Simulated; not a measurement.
**TiAl: one atom moved over a plane**

This session takes TiAl and sets out to map the energy of atom 1 (Ti) over a plane.

Program: an electronic-structure code. Level of theory: DFT PBEsol, scalar-relativistic, plane waves, PAW. These are calculated values, not measurements.

1 further run of the same task is left out (set aside as unsound or not needed). Runs told in other sessions of the task aren't counted.

## 1. The system as given

It takes space group P-6m2 (No. 187, hexagonal). Conventional cell: a = 2.848 Å, b = 2.848 Å, c = 4.620 Å, α = 90.00°, β = 90.00°, γ = 120.00°. Ti (site symmetry -6m2) has 6 Al at 2.84 Å and 6 Ti at 2.85 Å in its first shell of neighbours. Al (site symmetry -6m2) is surrounded by 6 Ti at 2.84 Å and 6 Al at 2.85 Å.

Structure file:

```xyz
2
Lattice="2.8478 0.0000 0.0000 -1.4239 2.4663 0.0000 0.0000 0.0000 4.6199" Properties=species:S:1:pos:R:3 pbc="T T T"
Ti    0.0000    0.0000    0.0000
Al    0.0000    1.6442    2.3100
```

It goes back to an entry of the Materials Project, which need not be the stable form.

It is the result of an earlier relaxation at this level (volume 16.22 Å³/atom; gap on the mesh: none (metal)).

## 2. Zero of energy

Reference values: F = -2998.9624 eV; pressure 0.02 GPa; largest force 0.000 eV/Å; gap on the mesh none (metal). It was computed beforehand with the settings of the runs below.

## 3. Setting up one atom moved over a plane

Atom 1 (Ti) is moved by p along (1.000, 0.000, 0.000) and q along (0.000, 1.000, 0.000) (Å), all else fixed; its images in the other cells move with it. Points alike by symmetry are run once.

## 4. p = -0.200, q = -0.200

File input.yaml:

```yaml
crystal:
  lattice:
    - [2.8478212847, 0.0, 0.0]
    - [-1.4239106423, 2.466285578, 0.0]
    - [0.0, 0.0, 4.6199447394]
  atoms:
    - { symbol: Ti, position: [-0.1107759309, -0.0810936097, 0.0] }
    - { symbol: Al, position: [0.3333333333, 0.6666666667, 0.5] }
basis:
  ecutwfc: 420
kpoints:
  mp_grid: { grid: [24, 24, 14] }
hamiltonian:
  xc: pbesol
scf:
  occupations: { method: gaussian, width: 0.15 }
output:
  forces: true
  stress: true
  eigenvalues: true
```

On the command line:

```sh
> dft run input.yaml --threads 2 --pin off --max-ram 5120MiB --backend cpu --events-out ev --progress --plain --runs-dir out
```

The program printed, shortened:

```text
Warning: RAYON_NUM_THREADS=2 ignored (pool sized by the plan → 2); use --threads N
[...]
Pseudopotentials: kind: paw
Pseudopotential: Ti, paw, valence charge 12, recommended cutoff 420 eV (normal), Ti.paw
Pseudopotential: Al, paw, valence charge 3, recommended cutoff 420 eV (normal), Al.paw
Functional definition: PBEsol
[...]
Crystal: 2 atoms, lattice volume = 32.448 Å³
Basis set: ecut = 420 eV, 627 PW (Γ), exchange–correlation on 40×40×64 points (8 copies of the dense FFT grid, shifted against one another)
Bands: 12, of which v1, the nominal top of the filled ones, is band 8 counted from 1 (7 counted from 0)
Symmetry: 2 space group operations
Space group: Pm (ITA 6), of the structure as read, at distance tolerance 3.2e-5 Å
k-points: 2320 of 8064 (time reversal used)
[...]
SCF iter   1: F=—  HF=-2998.875975 eV  |F-HF|=—  |Δ(HF+E_count)|=         —  Δρ=1.01e-2  dr2=5.03e-2  ethr=1.77e-3  ⟨swp⟩=5.0  Hψ=140153  notcnv=0
[...]
SCF iter   6: F=-2998.866187 eV  HF=-2998.866187 eV  |F-HF|=7.52e-9  |Δ(HF+E_count)|=   6.09e-8  Δρ=7.70e-6  dr2=1.11e-8  ethr=6.67e-10  ⟨swp⟩=5.2  Hψ=117016  notcnv=0
[...]
SCF converged after 6 iterations
Free energy (F): -2998.866187 eV
[...]
E sigma→0 (E₀):  -2998.851987 eV
Entropy (-TS):   -0.028400 eV (-14.200 meV/atom)
Fermi energy:    10.690356 eV
[...]
--- Forces (eV/Å), atoms counted from 1 ---
  atom   1  Ti     0.60486398     0.40032564     0.00000000
  atom   2  Al    -0.60492414    -0.40036239    -0.00000000
[...]
--- Stress (GPa, compression-positive) ---
        3.067295       2.744553       0.000000
        2.744553      -3.188722      -0.000000
        0.000000      -0.000000       2.621706
  P = ⅓ Tr σ = 0.8334 GPa (8.334 kbar)
--- Band table (eV; the first three rows and the last of 2320) ---
  k-point 0: bands = ["-45.4915", "-21.9342", "-21.4968", "-21.4775", "1.6646", "8.3942", "8.9087", "11.9970", "12.0234", "13.4894", "13.5920", "14.7533"]
[...]
```

Wall time 17 s (2 threads of Intel Xeon 6975P-C (Granite Rapids), shared host); peak memory 1.4 GiB.

## 5. At p = -0.200, q = 0.000

Changes to input.yaml since step 4:

```diff
@@ -6,3 +6,3 @@
   atoms:
-    - { symbol: Ti, position: [-0.1107759309, -0.0810936097, 0.0] }
+    - { symbol: Ti, position: [-0.0702291261, 0.0, 0.0] }
     - { symbol: Al, position: [0.3333333333, 0.6666666667, 0.5] }
```

On the command line:

```sh
> dft run input.yaml --threads 2 --pin off --max-ram 5120MiB --backend cpu --events-out ev --progress --plain --runs-dir out
```

The program printed, shortened:

```text
Warning: RAYON_NUM_THREADS=2 ignored (pool sized by the plan → 2); use --threads N
[...]
[... 4 set-up lines as earlier in the session ...]
[...]
Crystal: 2 atoms, lattice volume = 32.448 Å³
Basis set: ecut = 420 eV, 627 PW (Γ), exchange–correlation on 40×40×64 points (8 copies of the dense FFT grid, shifted against one another)
Bands: 12, of which v1, the nominal top of the filled ones, is band 8 counted from 1 (7 counted from 0)
[... 2 set-up lines as earlier in the session ...]
k-points: 2320 of 8064 (time reversal used)
[...]
SCF iter   1: F=—  HF=-2998.929687 eV  |F-HF|=—  |Δ(HF+E_count)|=         —  Δρ=9.83e-3  dr2=4.57e-2  ethr=1.77e-3  ⟨swp⟩=5.0  Hψ=140032  notcnv=0
[...]
SCF iter   6: F=-2998.920609 eV  HF=-2998.920609 eV  |F-HF|=5.72e-9  |Δ(HF+E_count)|=   5.34e-8  Δρ=6.01e-6  dr2=8.68e-9  ethr=6.67e-10  ⟨swp⟩=5.2  Hψ=116803  notcnv=0
[...]
SCF converged after 6 iterations
Free energy (F): -2998.920609 eV
[...]
E sigma→0 (E₀):  -2998.906180 eV
Entropy (-TS):   -0.028857 eV (-14.429 meV/atom)
Fermi energy:    10.692643 eV
[...]
--- Forces (eV/Å), atoms counted from 1 ---
  atom   1  Ti     0.41287645     0.10406319     0.00000000
  atom   2  Al    -0.41291661    -0.10407947    -0.00000000
[...]
--- Stress (GPa, compression-positive) ---
       -0.142253       3.211030       0.000000
        3.211030       0.238540       0.000000
        0.000000       0.000000       1.046127
  P = ⅓ Tr σ = 0.3808 GPa (3.808 kbar)
--- Band table (eV; the first three rows and the last of 2320) ---
  k-point 0: bands = ["-45.4986", "-21.9403", "-21.4995", "-21.4855", "1.6652", "8.3901", "8.9063", "11.9954", "12.0179", "13.4954", "13.5798", "14.7797"]
[...]
```

Run time: 18 s. Hardware: 2 threads of Intel Xeon 6975P-C (Granite Rapids), shared host; peak memory 1.4 GiB.

## 6. p = -0.200, q = 0.200

Changes to input.yaml since step 5:

```diff
@@ -6,3 +6,3 @@
   atoms:
-    - { symbol: Ti, position: [-0.0702291261, 0.0, 0.0] }
+    - { symbol: Ti, position: [-0.0296823212, 0.0810936097, 0.0] }
     - { symbol: Al, position: [0.3333333333, 0.6666666667, 0.5] }
```

On the command line:

```sh
> dft run input.yaml --threads 2 --pin off --max-ram 5120MiB --backend cpu --events-out ev --progress --plain --runs-dir out
```

The program printed, shortened:

```text
[...]
SCF converged after 6 iterations
Free energy (F): -2998.893450 eV
[...]
E sigma→0 (E₀):  -2998.879277 eV
Entropy (-TS):   -0.028345 eV (-14.173 meV/atom)
Fermi energy:    10.690240 eV
[...]
--- Forces (eV/Å), atoms counted from 1 ---
  atom   1  Ti     0.20082996    -0.40518583    -0.00000000
  atom   2  Al    -0.20084508     0.40522789     0.00000000
[...]
--- Stress (GPa, compression-positive) ---
       -3.050155       3.485022       0.000000
        3.485022       3.150768       0.000000
        0.000000       0.000000       1.768957
  P = ⅓ Tr σ = 0.6232 GPa (6.232 kbar)
--- Band table (eV; the first three rows and the last of 2320) ---
  k-point 0: bands = ["-45.4955", "-21.9380", "-21.4996", "-21.4803", "1.6645", "8.3922", "8.9083", "11.9902", "12.0261", "13.4741", "13.5972", "14.7683"]
[...]
```

It took 18 s on 2 threads of Intel Xeon 6975P-C (Granite Rapids), shared host; peak memory 1.4 GiB.

## 7. At p = 0.000, q = -0.200

Changes to input.yaml since step 6:

```diff
@@ -6,3 +6,3 @@
   atoms:
-    - { symbol: Ti, position: [-0.0296823212, 0.0810936097, 0.0] }
+    - { symbol: Ti, position: [-0.0405468048, -0.0810936097, 0.0] }
     - { symbol: Al, position: [0.3333333333, 0.6666666667, 0.5] }
```

On the command line:

```sh
> dft run input.yaml --threads 2 --pin off --max-ram 5120MiB --backend cpu --events-out ev --progress --plain --runs-dir out
```

The program printed, shortened:

```text
[...]
SCF converged after 6 iterations
Free energy (F): -2998.927547 eV
[...]
E sigma→0 (E₀):  -2998.913126 eV
Entropy (-TS):   -0.028842 eV (-14.421 meV/atom)
Fermi energy:    10.692600 eV
[...]
--- Forces (eV/Å), atoms counted from 1 ---
  atom   1  Ti     0.00000000     0.31006794     0.00000000
  atom   2  Al    -0.00000000    -0.31009835    -0.00000000
[...]
--- Stress (GPa, compression-positive) ---
        3.470760      -0.000000       0.000000
       -0.000000      -3.318258      -0.000000
        0.000000      -0.000000       0.828538
  P = ⅓ Tr σ = 0.3270 GPa (3.270 kbar)
--- Band table (eV; the first three rows and the last of 1256) ---
  k-point 0: bands = ["-45.4996", "-21.9413", "-21.5002", "-21.4862", "1.6652", "8.3896", "8.9062", "11.9933", "12.0190", "13.4905", "13.5820", "14.7835"]
[...]
```

Wall time 9.9 s (2 threads of Intel Xeon 6975P-C (Granite Rapids), shared host); peak memory 0.88 GiB.

## 8. At p = 0.000, q = 0.200

Changes to input.yaml since step 7:

```diff
@@ -6,3 +6,3 @@
   atoms:
-    - { symbol: Ti, position: [-0.0405468048, -0.0810936097, 0.0] }
+    - { symbol: Ti, position: [0.0405468048, 0.0810936097, 0.0] }
     - { symbol: Al, position: [0.3333333333, 0.6666666667, 0.5] }
```

On the command line:

```sh
> dft run input.yaml --threads 2 --pin off --max-ram 5120MiB --backend cpu --events-out ev --progress --plain --runs-dir out
```

The program printed, shortened:

```text
[...]
SCF converged after 6 iterations
Free energy (F): -2998.913670 eV
[...]
E sigma→0 (E₀):  -2998.899234 eV
Entropy (-TS):   -0.028870 eV (-14.435 meV/atom)
Fermi energy:    10.692692 eV
[...]
--- Forces (eV/Å), atoms counted from 1 ---
  atom   1  Ti    -0.00000000    -0.51572643    -0.00000000
  atom   2  Al     0.00000000     0.51577796     0.00000000
[...]
--- Stress (GPa, compression-positive) ---
       -3.007854       0.000000       0.000000
        0.000000       3.047805       0.000000
        0.000000       0.000000       1.263757
  P = ⅓ Tr σ = 0.4346 GPa (4.346 kbar)
--- Band table (eV; the first three rows and the last of 1256) ---
  k-point 0: bands = ["-45.4976", "-21.9393", "-21.4988", "-21.4847", "1.6653", "8.3906", "8.9064", "11.9978", "12.0166", "13.5005", "13.5773", "14.7759"]
[...]
```

Run time: 9.8 s. Hardware: 2 threads of Intel Xeon 6975P-C (Granite Rapids), shared host; peak memory 0.88 GiB.

## 9. Point p = -0.200, q = -0.100

Changes to input.yaml since step 8:

```diff
@@ -6,3 +6,3 @@
   atoms:
-    - { symbol: Ti, position: [0.0405468048, 0.0810936097, 0.0] }
+    - { symbol: Ti, position: [-0.0905025285, -0.0405468048, 0.0] }
     - { symbol: Al, position: [0.3333333333, 0.6666666667, 0.5] }
```

On the command line:

```sh
> dft run input.yaml --threads 2 --pin off --max-ram 5120MiB --backend cpu --events-out ev --progress --plain --runs-dir out
```

The program printed, shortened:

```text
Warning: RAYON_NUM_THREADS=2 ignored (pool sized by the plan → 2); use --threads N
[...]
[... 4 set-up lines as earlier in the session ...]
[...]
Crystal: 2 atoms, lattice volume = 32.448 Å³
Basis set: ecut = 420 eV, 627 PW (Γ), exchange–correlation on 40×40×64 points (8 copies of the dense FFT grid, shifted against one another)
Bands: 12, of which v1, the nominal top of the filled ones, is band 8 counted from 1 (7 counted from 0)
[... 2 set-up lines as earlier in the session ...]
k-points: 2320 of 8064 (time reversal used)
[...]
SCF iter   1: F=—  HF=-2998.910052 eV  |F-HF|=—  |Δ(HF+E_count)|=         —  Δρ=9.90e-3  dr2=4.67e-2  ethr=1.77e-3  ⟨swp⟩=5.0  Hψ=140222  notcnv=0
[...]
SCF iter   6: F=-2998.900818 eV  HF=-2998.900818 eV  |F-HF|=6.89e-9  |Δ(HF+E_count)|=   5.54e-8  Δρ=6.92e-6  dr2=1.01e-8  ethr=6.67e-10  ⟨swp⟩=5.2  Hψ=116785  notcnv=0
[...]
SCF converged after 6 iterations
Free energy (F): -2998.900818 eV
[...]
E sigma→0 (E₀):  -2998.886443 eV
Entropy (-TS):   -0.028749 eV (-14.375 meV/atom)
Fermi energy:    10.692100 eV
[...]
--- Forces (eV/Å), atoms counted from 1 ---
  atom   1  Ti     0.51229957     0.28205676     0.00000000
  atom   2  Al    -0.51235215    -0.28208703    -0.00000000
[...]
--- Stress (GPa, compression-positive) ---
        1.452090       3.005657       0.000000
        3.005657      -1.458255      -0.000000
        0.000000      -0.000000       1.633508
  P = ⅓ Tr σ = 0.5424 GPa (5.424 kbar)
--- Band table (eV; the first three rows and the last of 2320) ---
  k-point 0: bands = ["-45.4960", "-21.9379", "-21.4983", "-21.4827", "1.6651", "8.3916", "8.9070", "11.9977", "12.0183", "13.4976", "13.5814", "14.7697"]
[...]
```

Run time: 18 s. Hardware: 2 threads of Intel Xeon 6975P-C (Granite Rapids), shared host; peak memory 1.4 GiB.

## 10. p = -0.200, q = 0.100

Changes to input.yaml since step 9:

```diff
@@ -6,3 +6,3 @@
   atoms:
-    - { symbol: Ti, position: [-0.0905025285, -0.0405468048, 0.0] }
+    - { symbol: Ti, position: [-0.0499557236, 0.0405468048, 0.0] }
     - { symbol: Al, position: [0.3333333333, 0.6666666667, 0.5] }
@@ -20 +20,5 @@
   eigenvalues: true
+  write_density: true
+  write_potential: true
+  elf: true
+  volumetric_format: npy
```

On the command line:

```sh
> dft run input.yaml --threads 2 --pin off --max-ram 5120MiB --backend cpu --events-out ev --progress --plain --runs-dir out
```

The program printed, shortened:

```text
[...]
SCF converged after 6 iterations
Free energy (F): -2998.919814 eV
[...]
E sigma→0 (E₀):  -2998.905459 eV
Entropy (-TS):   -0.028710 eV (-14.355 meV/atom)
Fermi energy:    10.691984 eV
[...]
--- Forces (eV/Å), atoms counted from 1 ---
  atom   1  Ti     0.30848885    -0.12835228    -0.00000000
  atom   2  Al    -0.30851469     0.12836107     0.00000000
[...]
--- Stress (GPa, compression-positive) ---
       -1.657756       3.368042       0.000000
        3.368042       1.805811       0.000000
        0.000000       0.000000       1.038137
  P = ⅓ Tr σ = 0.3954 GPa (3.954 kbar)
--- Band table (eV; the first three rows and the last of 2320) ---
  k-point 0: bands = ["-45.4987", "-21.9406", "-21.5003", "-21.4847", "1.6650", "8.3902", "8.9067", "11.9921", "12.0211", "13.4850", "13.5868", "14.7802"]
[...]
```

Wall time 24 s (2 threads of Intel Xeon 6975P-C (Granite Rapids), shared host); peak memory 1.3 GiB.

Density in a lattice plane of the grid's cell (edges 2.85 and 4.62 Å, at 0.041 of the third edge), which holds Ti.

Values in e/Å³, 12 rows by 8 columns:
```
6.95 2.95 0.55 0.22 0.21 0.41 2.19 6.28
1.20 0.50 0.22 0.18 0.18 0.21 0.42 1.05
0.23 0.19 0.17 0.18 0.18 0.19 0.20 0.23
0.19 0.18 0.18 0.19 0.20 0.20 0.20 0.20
0.20 0.19 0.20 0.20 0.20 0.21 0.22 0.21
0.21 0.20 0.20 0.20 0.19 0.21 0.23 0.22
0.20 0.19 0.20 0.20 0.20 0.21 0.22 0.21
0.19 0.18 0.18 0.19 0.20 0.20 0.20 0.20
0.23 0.19 0.17 0.18 0.18 0.19 0.20 0.23
1.20 0.50 0.22 0.18 0.18 0.21 0.42 1.05
6.95 2.95 0.55 0.22 0.21 0.41 2.19 6.28
9.85 5.32 0.96 0.25 0.23 0.65 4.07 9.35
```
Columns run along the first of these edges and rows up along the second, over one cell in 8 and 12 even steps from the bottom left corner. Atoms in the plane (fractional): Ti at (0.95, 0.00).

ELF in the same plane.

Ten even steps from '0' (0.02) to '9' (0.69):
```
37862233237853
88631233224788
86311354212478
32112466421123
11234677643211
44456788876544
77777788888877
88887777788998
99887766789999
99887765679999
99887766789999
88887777788998
77777788888877
44456788876544
11234677643211
32112466421123
86311354212478
88631233224788
37862233237853
05973232248830
```
Columns run along the first of these edges and rows up along the second, over one cell in 14 and 20 even steps from the bottom left corner. Atoms in the plane (fractional): Ti at (0.95, 0.00).

Both are smooth fields of the valence electrons: close to the nuclei they are not physical.

Outside the cores ELF peaks at 0.83 beside Al, off the lines to its neighbours, 1.2 Å from Al; 0.53 between the atoms, 1.6 Å from Ti.

[end of part 1 of 2]
